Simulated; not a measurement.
# An interface of BP on SiC

Program: an electronic-structure code. Level of theory: DFT PBEsol, scalar-relativistic, plane waves, PAW. These are calculated values, not measurements.

## 1. Starting point

Symmetry: F-43m, No. 216, cubic system. The conventional cell has a = 4.357 Å, b = 4.357 Å, c = 4.357 Å, α = 90.00°, β = 90.00°, γ = 90.00°. Around Si (site symmetry -43m) lie 4 C at 1.89 Å. C (site symmetry -43m) has 4 Si at 1.89 Å as nearest neighbours.

Structure file:

```cif
data_structure
_symmetry_space_group_name_H-M 'P 1'
_symmetry_Int_Tables_number 1
_cell_length_a 3.0806
_cell_length_b 3.0806
_cell_length_c 3.0806
_cell_angle_alpha 60.000
_cell_angle_beta 60.000
_cell_angle_gamma 60.000
_cell_volume 20.67
loop_
_atom_site_label
_atom_site_type_symbol
_atom_site_fract_x
_atom_site_fract_y
_atom_site_fract_z
_atom_site_occupancy
Si1 Si 0.00000 0.00000 0.00000 1
C1 C 0.75000 0.75000 0.75000 1
```

It is the result of an earlier relaxation at this level (volume 10.34 Å³/atom; gap on the mesh: 1.24 eV).

## 2. The film's bulk: BP

Relaxed beforehand at this level: -446.7946 eV/atom, gap on the mesh 1.12 eV.

```cif
data_structure
_symmetry_space_group_name_H-M 'F-43m'
_symmetry_Int_Tables_number 216
_cell_length_a 4.5202
_cell_length_b 4.5202
_cell_length_c 4.5202
_cell_angle_alpha 90.000
_cell_angle_beta 90.000
_cell_angle_gamma 90.000
_cell_volume 92.36
loop_
_atom_site_label
_atom_site_type_symbol
_atom_site_symmetry_multiplicity
_atom_site_Wyckoff_symbol
_atom_site_fract_x
_atom_site_fract_y
_atom_site_fract_z
_atom_site_occupancy
B1 B 4 a 0.00000 0.00000 0.00000 1
P1 P 4 c 0.25000 0.25000 0.25000 1
```


## 3. The film's bulk on the base's lattice

The (111) plane of BP is fitted to the (111) plane of SiC, a strain of -3.6 % along x and -3.6 % along y; the third vector and the atoms relax.

input.yaml reads:

```yaml
crystal:
  lattice:
    - [3.0806203107, 0.0, 0.0]
    - [-1.5403101554, 2.6678954485, 0.0]
    - [1.5403101554, -0.8892984828, 2.7277002908]
  atoms:
    - { symbol: B, position: [0.0, 0.0, 0.0] }
    - { symbol: P, position: [0.75, 0.25, 0.75] }
basis:
  ecutwfc: 420
kpoints:
  mp_grid: { grid: [9, 9, 10] }
hamiltonian:
  xc: pbesol
scf:
  occupations: { method: gaussian, width: 0.02 }
output:
  forces: true
  stress: true
  eigenvalues: true
relax:
  adjacent_minimum: "off"
  f_tol: 0.01
  max_steps: 50
  cell: { fix: [a, b, gamma], stress_tol: 0.1 }
```

Command:

```console
$ dft run input.yaml --threads 2 --pin off --max-ram 6144MiB --backend cpu --events-out ev --progress --plain --runs-dir out
```

What time and memory should one allow on 2 threads of an Arm CPU, shared host?

About 16 s, with a peak of 0.36 GiB.
